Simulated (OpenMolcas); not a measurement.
# Pd³⁺ among point charges: CASSCF and CASPT2 levels and susceptibility, part 2 of 2

How does a field of 8 point charges split the states of Pd³⁺, and what χT follows?

OpenMolcas 26.06; ANO-RCC-VDZP, DKH2, active space 7 electrons in 5 orbitals (4d), orbitals: per spin and parity. Surroundings: 8 point charges of -1.2 e arranged as a cube (Oh), 1.79 Å from the ion.

### Step 6. CASPT2: IPEA 0.25, imaginary shift 0.1 (closed shells correlated: 4s 4p)

a.inp

```
>>> COPY JOB001 $Project.JobIph
&CASPT2
Multistate=10 1 2 3 4 5 6 7 8 9 10
NoMult
Frozen=8 6
IPEA=0.25
Imaginary=0.1
MaxIter=60
WThr=0.0 0.3 0.05
PrWF=0.5
NoMix
>>> COPY JOB002 $Project.JobIph
&CASPT2
Multistate=40 1 2 3 4 5 6 7 8 9 10 11 12 13 14 15 16 17 18 19 20 21 22
23 24 25 26 27 28 29 30 31 32 33 34 35 36 37 38 39 40
NoMult
Frozen=8 6
IPEA=0.25
Imaginary=0.1
MaxIter=60
WThr=0.0 0.3 0.05
PrWF=0.5
NoMix
```

The run is started by

```console
$ OMP_NUM_THREADS=1 MOLCAS_MEM=1689 MOLCAS_PROJECT=a pymolcas a.inp > a.log
```

Standard output:

```text
Orbital specifications:
      -----------------------

      Symmetry species                           1   2
                                                ag  au
      Frozen orbitals                            8   6
      Inactive orbitals                          1   3
      Active orbitals                            5   0
      Secondary orbitals                         7  13
      Deleted orbitals                           0   0
      Number of basis functions                 21  22
Type of calculation                        SS-CASPT2
      Fock operator                              state-specific
      IPEA shift                                 0.25
      Real shift                                 0.00
      Imaginary shift                            0.10
      The input orbitals will be transformed to quasi-canonical
Reference energy:       -5048.4324342228
      E2 (Non-variational):      -0.2984149202
      Shift correction:          -0.0001410850
      E2 (Variational):          -0.2985560052
      Total energy:           -5048.7309902280
      Residual norm:              0.0000006845
      Reference weight:           0.94270
      Contributions to the CASPT2 correlation energy
      Active & Virtual Only:         -0.1245524706
      One Inactive Excited:          -0.1252829440
      Two Inactive Excited:          -0.0485795056
Reference energy:       -5048.3987449597
      E2 (Non-variational):      -0.2981487871
      Shift correction:          -0.0001486642
      E2 (Variational):          -0.2982974512
      Total energy:           -5048.6970424109
      Residual norm:              0.0000002395
      Reference weight:           0.94243
      Contributions to the CASPT2 correlation energy
      Active & Virtual Only:         -0.1244376827
      One Inactive Excited:          -0.1250504091
      Two Inactive Excited:          -0.0486606953
::    CASPT2 Root  1     Total energy:  -5048.73099023
::    CASPT2 Root  2     Total energy:  -5048.69704241
::    CASPT2 Root  3     Total energy:  -5048.69724410
::    CASPT2 Root  4     Total energy:  -5048.69521156
::    CASPT2 Root  5     Total energy:  -5048.67140581
::    CASPT2 Root  6     Total energy:  -5048.67166292
::    CASPT2 Root  7     Total energy:  -5048.67109248
::    CASPT2 Root  8     Total energy:  -5048.62665773
::    CASPT2 Root  9     Total energy:  -5048.62666669
::    CASPT2 Root 10     Total energy:  -5048.62684977
Orbital specifications:
      -----------------------

      Symmetry species                           1   2
                                                ag  au
      Frozen orbitals                            8   6
      Inactive orbitals                          1   3
      Active orbitals                            5   0
      Secondary orbitals                         7  13
      Deleted orbitals                           0   0
      Number of basis functions                 21  22
Type of calculation                        SS-CASPT2
      Fock operator                              state-specific
      IPEA shift                                 0.25
      Real shift                                 0.00
      Imaginary shift                            0.10
      The input orbitals will be transformed to quasi-canonical
Reference energy:       -5048.3477697070
      E2 (Non-variational):      -0.3049616886
      Shift correction:          -0.0001603639
      E2 (Variational):          -0.3051220525
      Total energy:           -5048.6528917595
      Residual norm:              0.0000002196
      Reference weight:           0.94107
      Contributions to the CASPT2 correlation energy
      Active & Virtual Only:         -0.1262960000
      One Inactive Excited:          -0.1285577102
      Two Inactive Excited:          -0.0501079784
Reference energy:       -5048.3477697070
      E2 (Non-variational):      -0.3045323361
      Shift correction:          -0.0001600130
      E2 (Variational):          -0.3046923491
      Total energy:           -5048.6524620561
      Residual norm:              0.0000002338
      Reference weight:           0.94126
      Contributions to the CASPT2 correlation energy
      Active & Virtual Only:         -0.1262383670
      One Inactive Excited:          -0.1281860828
      Two Inactive Excited:          -0.0501078864
::    CASPT2 Root  1     Total energy:  -5048.65289176
::    CASPT2 Root  2     Total energy:  -5048.65246206
::    CASPT2 Root  3     Total energy:  -5048.64950984
::    CASPT2 Root  4     Total energy:  -5048.64955390
::    CASPT2 Root  5     Total energy:  -5048.64947995
::    CASPT2 Root  6     Total energy:  -5048.63065988
::    CASPT2 Root  7     Total energy:  -5048.63053760
::    CASPT2 Root  8     Total energy:  -5048.63054332
::    CASPT2 Root  9     Total energy:  -5048.63055876
::    CASPT2 Root 10     Total energy:  -5048.61768327
::    CASPT2 Root 11     Total energy:  -5048.61768601
::    CASPT2 Root 12     Total energy:  -5048.61733804
::    CASPT2 Root 13     Total energy:  -5048.61498494
::    CASPT2 Root 14     Total energy:  -5048.61503208
::    CASPT2 Root 15     Total energy:  -5048.61535897
::    CASPT2 Root 16     Total energy:  -5048.60601749
::    CASPT2 Root 17     Total energy:  -5048.60543687
::    CASPT2 Root 18     Total energy:  -5048.60125080
::    CASPT2 Root 19     Total energy:  -5048.60098277
::    CASPT2 Root 20     Total energy:  -5048.60122377
::    CASPT2 Root 21     Total energy:  -5048.57830850
::    CASPT2 Root 22     Total energy:  -5048.57827335
::    CASPT2 Root 23     Total energy:  -5048.57829707
::    CASPT2 Root 24     Total energy:  -5048.58055921
::    CASPT2 Root 25     Total energy:  -5048.58048513
::    CASPT2 Root 26     Total energy:  -5048.57845212
::    CASPT2 Root 27     Total energy:  -5048.55133377
::    CASPT2 Root 28     Total energy:  -5048.55128373
::    CASPT2 Root 29     Total energy:  -5048.55268217
::    CASPT2 Root 30     Total energy:  -5048.54866556
```

Time for this run: 3.5 s (1 thread of Arm Neoverse V1, shared host).

SS-CASPT2: lowest energy less the reference's lowest, -0.2986 hartree; reference weights 0.936 to 0.944.

Spin-free states, with their symmetry labels:

| state | degeneracy | E (cm-1) | free-ion L (%) |
| --- | --- | --- | --- |
| 4A2 | 1 | 0 | F (100) |
| 4T2 | 3 | 7570 | F (100) |
| 4T1 | 3 | 13081 | F (93) |
| 2E | 2 | 17188 | G (72) |
| 2T1 | 3 | 17882 | G (58) |
| 2A1 | 1 | 22020 | G (100) |
| 2T2 | 3 | 22045 | G (70) |
| 4T1 | 3 | 22884 | P (93) |
| 2T2 | 3 | 24893 | H (72) |
| 2T1 | 3 | 25429 | H (55) |
| 2E | 2 | 27492 | H (51) |
| 2T1 | 3 | 28496 | P (55) |
| 2T2 | 3 | 33175 | D (64) |
| 2T1 | 3 | 33513 | H (79) |
| 2A2 | 1 | 39134 | F (100) |
| 2E | 2 | 39436 | D (41) |
| 2T2 | 3 | 39999 | F (95) |
| 2T1 | 3 | 42951 | F (93) |
| 2E | 2 | 59369 | D (99) |
| 2T2 | 3 | 60872 | D (96) |

With spin-orbit coupling:

| E (cm-1) | Degeneracy | Label | 2S+1 | g |
| --- | --- | --- | --- | --- |
| 0 | 4 | Γ8 | 4 |  |
| 6640 | 4 | Γ8 | 4 |  |
| 7460 | 2 | Γ6 | 4 | 0.61 0.61 0.61 |
| 8490 | 4 | Γ8 | 4 |  |
| 8910 | 2 | Γ7 | 4 | 3.51 3.51 3.51 |
| 11620 | 2 | Γ6 | 4 | 2.46 2.46 2.46 |
| 13220 | 4 | Γ8 | 4 |  |
| 14570 | 2 | Γ7 | 4 | 1.65 1.65 1.65 |
| 15200 | 4 | Γ8 | 4 |  |
| 17490 | 4 | Γ8 | 2 |  |
| 17790 | 2 | Γ6 | 2 | 2.33 2.33 2.33 |
| 19040 | 4 | Γ8 | 2 |  |
| 22060 | 4 | Γ8 | 2 |  |
| 22720 | 4 | Γ8 | 4 |  |
| 22780 | 2 | Γ7 | 4 | 2.22 2.22 2.22 |
| 22900 | 4 | Γ8 | 4 |  |
| 23330 | 2 | Γ6 | 2 | 1.01 1.01 1.01 |
| 23610 | 2 | Γ7 | 2 | 0.36 0.36 0.36 |
| 24380 | 2 | Γ6 | 4 | 1.10 1.10 1.10 |
| 25480 | 2 | Γ7 | 2 | 1.63 1.63 1.63 |
| 25870 | 4 | Γ8 | 2 |  |
| 26880 | 4 | Γ8 | 2 |  |
| 28120 | 2 | Γ6 | 2 | 0.27 0.27 0.27 |
| 28470 | 4 | Γ8 | 2 |  |

Powder χT (cm³ K/mol): 2.93 at 2 K, 2.93 at 5 K, 2.93 at 10 K, 2.93 at 20 K, 2.94 at 50 K, 2.95 at 100 K, 2.97 at 150 K, 2.98 at 200 K, 2.99 at 250 K, 3.01 at 300 K.

A ligand-field fit to the states below 45000 cm-1 gives 10Dq = -7783 cm-1, B = 838 cm-1 and C = 3738 cm-1 (C/B = 4.46), with a deviation of 382 cm-1.

### Step 7. The methods side by side

A. CASSCF
B. SS-CASPT2, IPEA 0.25, imaginary shift 0.1 (closed shells correlated: 4s 4p)

| method | ground state | first state of that spin (cm-1) | first gap with spin-orbit (cm-1) | χT at 300 K |
| --- | --- | --- | --- | --- |
| A | 4A2 | 4T2 7394 | 6495.0 | 3.03 |
| B | 4A2 | 4T2 7570 | 6642.1 | 3.01 |

### Step 8. Outcome

What follows sums up all 2 parts.

| quantity | value |
| --- | --- |
| method | SS-CASPT2, IPEA 0.25, imaginary shift 0.1 (closed shells correlated: 4s 4p) |
| spin-free ground state | 4A2, 1-fold in its orbital part |
| first state of the same spin within the active space | 4T2 at 7570 cm⁻¹ |
| lowest level | 4-fold Γ8 |
| next level | 6642.1 cm⁻¹ |
| χT at 300 K | 3.01 cm³ K/mol |
| effective moment at 300 K | 4.90 μB |

Cost by method:

| method | time of its own steps | time with the reference |
| --- | --- | --- |
| A. CASSCF | 10 s | 10 s |
| B. SS-CASPT2, IPEA 0.25, imaginary shift 0.1, +4s 4p | 3.5 s | 13 s |

Times are of one thread on a shared host.

What this shows: The spin-free ground state (4A2) comes to 100 % from free-ion F terms and keeps the highest spin of the shell. χT at 300 K is 3.01, against 1.88 cm³ K/mol for the spin alone, so orbital moment adds to it. A ligand-field fit to the states below 45000 cm-1 gives 10Dq = -7783 cm-1, B = 838 cm-1 and C = 3738 cm-1 (C/B = 4.46), with a deviation of 382 cm-1. CASPT2 does not keep the components of a term degenerate, and the means are used. The field of point charges can differ much from that of real complexes. With metal d orbitals alone active, the gaps between spin states are rough; where two lie within a few thousand cm-1, their order is open. This is an electrostatic model: the charges have no orbitals.
